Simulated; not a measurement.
# WSe2: stress in a strained cell, part 2 of 2

Aim: deform WSe2 (zz strain of +1 %) and compute stress, forces and field gradients with LAPW, PAW and all-electron datasets made for the crystal.

DFT PBEsol; a database cell (COD). «Crystal datasets» are all-electron PAW datasets made for this crystal. The steps go on from the part before.

## (5) All-electron PAW on datasets made for the crystal

input.yaml reads:

```yaml
crystal:
  lattice:
    - [3.2899984505, 0.0, 0.0]
    - [-1.6449992252, 2.8492222365, 0.0]
    - [0.0, 0.0, 13.0997]
  atoms:
    - { symbol: W, position: [0.3333333333, 0.6666666667, 0.25] }
    - { symbol: W, position: [0.6666666667, 0.3333333333, 0.75] }
    - { symbol: Se, position: [0.3333333333, 0.6666666667, 0.621] }
    - { symbol: Se, position: [0.6666666667, 0.3333333333, 0.121] }
    - { symbol: Se, position: [0.3333333333, 0.6666666667, 0.879] }
    - { symbol: Se, position: [0.6666666667, 0.3333333333, 0.379] }
kpoints:
  mp_grid: { grid: [11, 11, 3] }
scf:
  occupations: { method: fermi_dirac, width: 0.08 }
hamiltonian:
  xc: pbesol
  pseudopotentials: { kind: all_electron, datasets: crystal }
output:
  forces: true
  stress: true
  eigenvalues: true
  efg: { contact_densities: true }
```

Command:

```console
$ dft run input.yaml --threads 2 --pin off --max-ram 8192MiB --backend cpu --events-out ev --progress --plain --runs-dir out
```

Log:

```text
hamiltonian.pseudopotentials.datasets: crystal makes datasets for this crystal and solves the spheres of its atoms anew in each pass: cutoff 300.0 eV, the density's 1200.0 eV; for an error of 0.50 meV an atom under PBE, 3.0 meV for the cell; an energy difference from a run of another recipe may be off by several times the error for the cell, under r2SCAN by more, where some 0.1 meV an atom stays at smaller errors; Se in spheres of 1.164 Å, 6 of its electrons in bands, 10 on its site; W in spheres of 1.376 Å, 6 of its electrons in bands, 22 on its site; only band paths and densities of states list, in semicore columns, the levels of the semicore shells that are solved separately: 3d of Se, 4f of W, 5s of W, 5p of W
band count auto-derived: 29 (N_el = 36.0; filled up to band 18; 24 by the electrons, moments and atoms)
W: output.efg is read without spin–orbit coupling, which moves field gradients at and beside such atoms by some per cent and up to a factor of two; PAW files take it under magnetization.noncollinear and magnetization.spin_orbit
Engine: dft
Pseudopotentials: kind: all_electron
Pseudopotential: W, paw, valence charge 28, recommended cutoff 300 eV (normal), Koelling and Harmon's equation, gaussian nucleus
Pseudopotential: Se, paw, valence charge 16, recommended cutoff 300 eV (normal), Koelling and Harmon's equation, gaussian nucleus
Functional definition: PBEsol
  exchange = pbesol_x
  correlation = pbesol_c
Crystal: 6 atoms, lattice volume = 122.796 Å³
Basis set: ecut = 300 eV, 1465 PW (Γ), exchange–correlation on 40×40×150 points (8 copies of the dense FFT grid, shifted against one another)
Bands: 29, of which v1, the nominal top of the filled ones, is band 18 counted from 1 (17 counted from 0)
Symmetry: 24 space group operations
Space group: P63/mmc (ITA 194), of the structure as read, at distance tolerance 5.0e-5 Å
k-points: 32 of 363
Non-local potential: W, projectors of the file, l = 0: 1, l = 1: 1, l = 2: 2
Non-local potential: Se, projectors of the file, l = 0: 1, l = 1: 1
PAW form: soft (Blöchl's): semilocal exchange-correlation on the pseudo side does not see the compensation charge
PAW one-centre angular grid: W, 590 points (default); XC on its mesh's 1823 points in the sphere
PAW one-centre angular grid: Se, 110 points (default); XC on its mesh's 1847 points in the sphere
Initial density: superposition of atomic densities (neutral atoms: chi_scale 0, normalization atom)
Initial wavefunctions: pseudopotential atomic-orbital guess
Functional: x = pbesol(κ = 0.804, μ = 0.12345679012345678), c = pbesol(β = 0.046)
iter 1 solved again at ethr=2.33e-2 eV; its pass at ethr=1.00e-1 eV (dr2=8.38e0 eV) is discarded
SCF iter   1: F=—  HF=-1142476.892450 eV  |F-HF|=—  |Δ(HF+E_count)|=         —  Δρ=7.10e-2  dr2=9.23e0  ethr=2.33e-2  ⟨swp⟩=2.3  Hψ=5242  notcnv=0
preconditioner: auto → none  [insulator: Δε(μ)=0.871 eV  Ē_g=9.774 eV  σ=0.080 eV  W_gap=0.99  n_scr=14 (ndim 8)  ℏωp=20.1 eV  f_vac=0.000  D(μ)=0.00/eV (n_scr^D=0)  ε∞_Penn≈5.2]
SCF iter   2: F=—  HF=-1142477.223823 eV  |F-HF|=—  |Δ(HF+E_count)|=   3.31e-1  Δρ=6.08e-2  dr2=1.75e1  ethr=2.33e-2  ⟨swp⟩=3.5  Hψ=2668  notcnv=0  defer=1
SCF iter   3: F=—  HF=-1142475.413542 eV  |F-HF|=—  |Δ(HF+E_count)|=    1.81e0  Δρ=3.49e-2  dr2=4.30e0  ethr=2.33e-2  ⟨swp⟩=3.8  Hψ=2446  notcnv=0
iter 4 solved again at ethr=1.15e-3 eV; its pass at ethr=1.19e-2 eV (dr2=4.14e-1 eV) is discarded
SCF iter   4: F=—  HF=-1142474.827170 eV  |F-HF|=—  |Δ(HF+E_count)|=   5.86e-1  Δρ=1.30e-2  dr2=4.01e-1  ethr=1.15e-3  ⟨swp⟩=2.9  Hψ=4186  notcnv=0  defer=4
SCF iter   5: F=—  HF=-1142474.762575 eV  |F-HF|=—  |Δ(HF+E_count)|=   6.46e-2  Δρ=1.21e-3  dr2=8.57e-4  ethr=1.11e-3  ⟨swp⟩=3.1  Hψ=2005  notcnv=0  defer=3
SCF iter   6: F=—  HF=-1142474.763285 eV  |F-HF|=—  |Δ(HF+E_count)|=   7.10e-4  Δρ=8.97e-4  dr2=1.76e-3  ethr=2.38e-6  ⟨swp⟩=4.1  Hψ=2231  notcnv=0  defer=4
SCF iter   7: F=—  HF=-1142474.763018 eV  |F-HF|=—  |Δ(HF+E_count)|=   2.68e-4  Δρ=2.34e-4  dr2=1.43e-4  ethr=2.38e-6  ⟨swp⟩=2.7  Hψ=1987  notcnv=0  defer=4
SCF iter   8: F=—  HF=-1142474.763000 eV  |F-HF|=—  |Δ(HF+E_count)|=   1.76e-5  Δρ=4.41e-5  dr2=3.39e-6  ethr=3.97e-7  ⟨swp⟩=3.1  Hψ=1563  notcnv=0  defer=4
SCF iter   9: F=—  HF=-1142474.762998 eV  |F-HF|=—  |Δ(HF+E_count)|=   1.47e-6  Δρ=5.00e-6  dr2=1.11e-7  ethr=9.42e-9  ⟨swp⟩=3.2  Hψ=1821  notcnv=0  defer=2
SCF iter  10: F=-1142474.762998 eV  HF=-1142474.762998 eV  |F-HF|=4.66e-9  |Δ(HF+E_count)|=  4.66e-10  Δρ=1.97e-6  dr2=6.29e-9  ethr=3.10e-10  ⟨swp⟩=3.2  Hψ=1778  notcnv=0  defer=2
SCF 1 converged in 10 iterations: F = -1142474.762997 eV  dr2 = 6.29e-9
  Residual-converged pass: ⟨swp⟩=3.7  Hψ=2018  notcnv=0  max |occ|·‖R‖ = 6.6e-6 eV (tolerance 6.7e-6 eV)  dr2=6.37e-9  dr2_onsite=1.17e-8  max |Δocc| = 2.3e-9
SCF converged after 10 iterations
Free energy (F): -1142474.762997 eV
Harris-Foulkes:  -1142474.762997 eV  (|F-HF|=4.66e-9)
Internal energy: -1142474.762886 eV  (E = F + TS)
E sigma→0 (E₀):  -1142474.762942 eV
Entropy (-TS):   -0.000111 eV (-0.019 meV/atom)
Past the cutoff: the bands carry plane waves up to 1.75 times it, of which those up to 1.5 times it add -0.000081 eV an atom, each by itself; the spheres take 0.000047 eV an atom off the energy for waves past 1.75 times it
By the cutoff:   a pressure is off by up to 0.005 GPa (1.2 times the spheres' own share and the shells' term, over an atom's volume, and 0.004 GPa: a bound that held against runs at twice the plane waves)
Past the cutoffs: a stress includes 0.0030 GPa for waves and charges beyond them, in addition to the slope of what the spheres take
In the spheres:  the bands' charges fall short by 1.6e-7 e at most (sound up to 1e-3), those of shells solved beside the bands by 1.4e-6 e (sound up to 5e-4)
Fermi energy:    15.169085 eV
--- Per-component energies (eV) ---
  The terms above E_closure are by the made datasets' own strengths, without shells solved beside the bands.
--- Forces (eV/Å), atoms counted from 1 ---
  atom   1  W      0.00000000     0.00000000     0.00000000
  atom   2  W     -0.00000000    -0.00000000    -0.00000000
  atom   3  Se     0.00000000     0.00000000     0.39782242
  atom   4  Se     0.00000000    -0.00000000     0.39782242
  atom   5  Se    -0.00000000     0.00000000    -0.39782242
  atom   6  Se    -0.00000000    -0.00000000    -0.39782242
  max |Σ_I F_I| component: 3.24e-17 eV/Å
--- Stress (GPa, compression-positive) ---
       -2.479727       0.000000       0.000000
        0.000000      -2.479727      -0.000000
        0.000000      -0.000000      -3.157504
  P = ⅓ Tr σ = -2.7057 GPa (-27.057 kbar)
  It holds what live shells' own plane waves past their cutoff add
--- PAW observables at the nuclei: V_zz in 10²¹ V/m², potentials from the cell's mean, atoms counted from 1 ---
  atom   1  W  V_zz =   -15.484108   η = 0.0000   by run symmetry: allowed
            electrostatic potential = -14804.088836 V   contact ρ = 8806369.978072 e/Å³
  atom   2  W  V_zz =   -15.484108   η = 0.0000   by run symmetry: allowed
            electrostatic potential = -14804.088836 V   contact ρ = 8806369.978072 e/Å³
  atom   3  Se V_zz =    -7.138142   η = 0.0000   by run symmetry: allowed
            electrostatic potential = -4713.625109 V   contact ρ = 262470.994720 e/Å³
  atom   4  Se V_zz =    -7.138142   η = 0.0000   by run symmetry: allowed
            electrostatic potential = -4713.625109 V   contact ρ = 262470.994720 e/Å³
  atom   5  Se V_zz =    -7.138142   η = 0.0000   by run symmetry: allowed
            electrostatic potential = -4713.625109 V   contact ρ = 262470.994720 e/Å³
  atom   6  Se V_zz =    -7.138142   η = 0.0000   by run symmetry: allowed
            electrostatic potential = -4713.625109 V   contact ρ = 262470.994720 e/Å³
--- Band table (eV; the first three rows and the last of 32) ---
  k-point 0: bands = ["-0.4244", "-0.1821", "0.7105", "1.1108", "7.6950", "8.7644", "11.1430", "12.2139", "12.2139", "12.2299", "12.2299", "13.3176", "13.3176", "13.3688", "13.3688", "13.6306", "13.6505", "14.7265", "17.4322", "17.4322", "17.4821", "17.4821", "17.5065", "17.5065", "17.7021", "17.7021"]
  k-point 1: bands = ["-0.3756", "-0.2579", "0.8241", "1.0208", "7.9050", "8.4158", "11.6626", "12.2178", "12.2178", "12.2258", "12.2258", "12.6722", "13.3304", "13.3304", "13.3560", "13.3560", "14.3077", "14.6356", "17.4331", "17.4331", "17.4464", "17.4464", "17.5783", "17.5783", "17.6645", "17.6645"]
  k-point 2: bands = ["-0.2996", "-0.0583", "0.7810", "1.1696", "7.8570", "8.9250", "11.0371", "11.8299", "11.8593", "12.3305", "12.3547", "12.7205", "13.1035", "13.1623", "13.2734", "13.6648", "13.8905", "14.5386", "17.0736", "17.1852", "17.2520", "17.2885", "17.3315", "17.5590", "17.6149", "17.7173"]
  k-point 31: bands = ["1.9653", "1.9839", "2.0713", "2.0891", "8.9740", "9.0220", "9.0962", "9.1746", "10.2665", "10.2794", "10.5948", "10.6724", "11.2410", "11.3298", "12.0807", "12.2057", "14.3175", "14.4415", "16.2798", "16.2893", "16.9297", "17.4659", "17.7774", "17.8846", "18.9958", "19.2409"]
```

Run time: 20 s. Hardware: 2 threads of Intel Xeon Platinum 8488C (Sapphire Rapids), shared host; peak memory 1.1 GiB.

This run gives: pressure -2.71 GPa; gap on the k mesh 0.95 eV (an odd mesh misses the zone boundary); largest force 0.398 eV/Å; Vzz W1 -15.48 (η = 0.00), Se3 -7.14 (η = 0.00) (10²¹ V/m²).

## (6) Side by side

Stress (GPa, compression positive):

```csv
method,xx,yy,zz,yz,xz,xy
LAPW,-2.48,-2.48,-3.16,0.00,0.00,0.00
PAW,-2.52,-2.52,-3.20,0.00,0.00,0.00
crystal datasets,-2.48,-2.48,-3.16,0.00,0.00,0.00
```

Forces (eV/Å):

```csv
atom,LAPW x,LAPW y,LAPW z,PAW x,PAW y,PAW z,crystal datasets x,crystal datasets y,crystal datasets z
W1,0.000,0.000,0.000,0.000,0.000,0.000,0.000,0.000,0.000
W2,0.000,0.000,0.000,0.000,0.000,0.000,0.000,0.000,0.000
Se3,0.000,0.000,0.398,0.000,0.000,0.403,0.000,0.000,0.398
Se4,0.000,0.000,0.398,0.000,0.000,0.403,0.000,0.000,0.398
Se5,0.000,0.000,-0.398,0.000,0.000,-0.403,0.000,0.000,-0.398
Se6,0.000,0.000,-0.398,0.000,0.000,-0.403,0.000,0.000,-0.398
```

| method | pressure (GPa) | gap on the k mesh (eV) | largest force (eV/Å) | Vzz W1 (10²¹ V/m²) | Vzz Se3 (10²¹ V/m²) | SCF cycles, all passes |
| --- | --- | --- | --- | --- | --- | --- |
| LAPW | -2.70 | 0.95 | 0.398 | – | – | 10 |
| PAW | -2.75 | 0.95 | 0.403 | -15.88 | -7.05 | 7 |
| crystal datasets | -2.71 | 0.95 | 0.398 | -15.48 | -7.14 | 10 |

## (7) Outcome

The summary covers parts 1 to 2.

| quantity | value |
| --- | --- |
| pressure | LAPW -2.70, PAW -2.75, crystal datasets -2.71 GPa |
| largest shear or deviatoric stress (LAPW) | 0.45 GPa |

The largest part of the stress beyond the pressure is 0.45 GPa in size, in the zz component; the atoms are carried along and not relaxed. No run of the undeformed cell stands beside it, so the pressure holds what the given cell had before the change. PAW: stress within 0.05 GPa of LAPW, forces within 4 meV/Å. Crystal datasets: stress within 0.01 GPa of LAPW, forces within 1 meV/Å. Spin-orbit coupling is left out, though the cell holds W; in elements this heavy it can shift bands and gaps by tenths of an eV.
